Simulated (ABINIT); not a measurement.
A run of ABINIT 10.8.3 (patched build) is set up as follows.

File run.abi:

```
# Pseudopotentials
pp_dirpath "./"
pseudos "W.LDA_PW-JTH.xml, Hf.LDA_PW-JTH.xml, C.LDA_PW-JTH.xml"

# Structure
acell 5.5261901338 5.5261901338 5.5261901338 Angstrom
rprim
     0.2873732155     0.1659150033     0.9433392002
    -0.2873732155     0.1659150033     0.9433392002
     0.0000000000    -0.3318300066     0.9433392002
ntypat 3
znucl 74 72 6
natom 4
typat 1 2 3 3
xred
     0.5000000000     0.5000000000     0.5000000000
     0.0000000000     0.0000000000     0.0000000000
     0.7542480000     0.7542480000     0.7542480000
     0.2457520000     0.2457520000     0.2457520000
chkprim 0
chksymtnons 0
tolsym 1.0e-6

# Plane-wave basis
ecut 19.0
pawecutdg 38.0
pawovlp -1

# k points
kptopt 1
ngkpt 10 10 10
nshiftk 1
shiftk 0.0 0.0 0.0

# Exchange and correlation
ixc 7

# Bands and occupations
nband 21
occopt 3
tsmear 0.05 eV

# SCF cycle
nstep 100
tolvrs 1.0e-9

# Output
iomode 3
prtwf 0
prtden 0
prteig 0
prtebands 0

# Relaxation
ionmov 2
ntime 60
tolmxf 0.0002
optcell 2
dilatmx 1.08
ecutsm 0.5
```

Potentials or basis: JTH PAW LDA v2.0.

Command:

```sh
$ mpirun --bind-to none -np 4 abinit run.abi > log 2>&1
```

Q: What does it give for the relaxed cell?

A: a = 5.437 Å, b = 5.437 Å, c = 5.437 Å, α = 33.43°, β = 33.43°, γ = 33.43°.

Q: Predict the band gap on the k mesh.

A: None (metal or under the smearing width).

Q: Estimate the relaxed volume.

A: 10.86 Å³/atom.

Step by step:
| step | energy change (eV) | largest force (eV/Å) | pressure (GPa) | volume (Å³) |
| --- | --- | --- | --- | --- |
| 1 | 0.0000 | 0.0373 | -14.57 | 45.54 |
| 2 | -0.0996 | 0.0414 | -0.87 | 43.54 |
| 3 | -0.1000 | 0.0361 | 0.05 | 43.42 |
| 4 | -0.1000 | 0.0276 | 0.04 | 43.43 |
| 5 | -0.1000 | 0.0008 | 0.00 | 43.43 |

The run has no spin-orbit coupling, so splittings on Hf, W are missing.

Time and hardware: the LDA cell relaxation behind this (4 atoms in its input) needed 4.6 min of wall time on 4 MPI ranks of Arm Neoverse V2. The host was shared with other jobs, which can slow a run.
